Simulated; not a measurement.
Wanted: the native input for a run.

```yaml
Task: band structure
Functional: HSE06
Potentials_or_basis: built-in PAW
Cutoff: "420 eV (not typed: the program's choice for these potentials)"
k_mesh: 6 × 6 × 3
Occupations: fermi-dirac, width 0.05 eV
Spin: no spin polarisation
Path: "[[\"G\", \"M\", \"K\", \"G\", \"A\", \"L\", \"H\", \"A\"], [\"L\", \"M\"], [\"K\", \"H\"]]"
Points_for_each_segment_of_the_path: 4
```

RuRh:

```
Rh Ru
1.0
     2.70942    0.00000    0.00000
    -1.35471    2.34642    0.00000
     0.00000    0.00000    4.29837
Rh Ru
1 1
Direct
  0.66667 0.33333 0.00000
  0.00000 0.00000 0.50000
```

The cell comes from a database or a generator and needn't be the stable form of this composition.

The input as run:

input

```
crystal:
  lattice:
    - [2.7094150211, 0.0, 0.0]
    - [-1.3547075106, 2.3464222377, 0.0]
    - [0.0, 0.0, 4.2983681]
  atoms:
    - { symbol: Rh, position: [0.6666666667, 0.3333333333, 0.0] }
    - { symbol: Ru, position: [0.0, 0.0, 0.5] }
hamiltonian:
  xc: hse06
  pseudopotentials: { kind: paw }
kpoints:
  mp_grid: { grid: [6, 6, 3] }
  band_path:
    path:
      - [[0.0, 0.0, 0.0], [0.5, 0.0, 0.0], [0.3333333333, 0.3333333333, 0.0], [0.0, 0.0, 0.0], [0.0, 0.0, 0.5], [0.5, 0.0, 0.5], [0.3333333333, 0.3333333333, 0.5], [0.0, 0.0, 0.5]]
      - [[0.5, 0.0, 0.5], [0.5, 0.0, 0.0]]
      - [[0.3333333333, 0.3333333333, 0.0], [0.3333333333, 0.3333333333, 0.5]]
    npoints: 4
scf:
  occupations: { method: fermi_dirac, width: 0.05 }
  n_extra_bands: 6
output:
  forces: true
  stress: true
  eigenvalues: true
  fatbands: false
```

Results of the run:

| Item | Value |
| --- | --- |
| Pressure | -7.5 GPa |
| Band gap on the k mesh | none (metal or under the smearing width) |

Caveat: the k mesh is coarse (spacing up to 0.49 Å⁻¹), so the values aren't converged, least of all with exact exchange; the PAW data sets come from PBE, with cores solved anew for the run's functional, which leaves a small shift of forces and pressure; the thresholds are loose for stress.

It took 45 s on 1 × NVIDIA H100 80GB HBM3 with 2 threads of AMD EPYC 7R13 Processor (Zen 3), with other jobs on the host, peak memory 1.8 GiB.
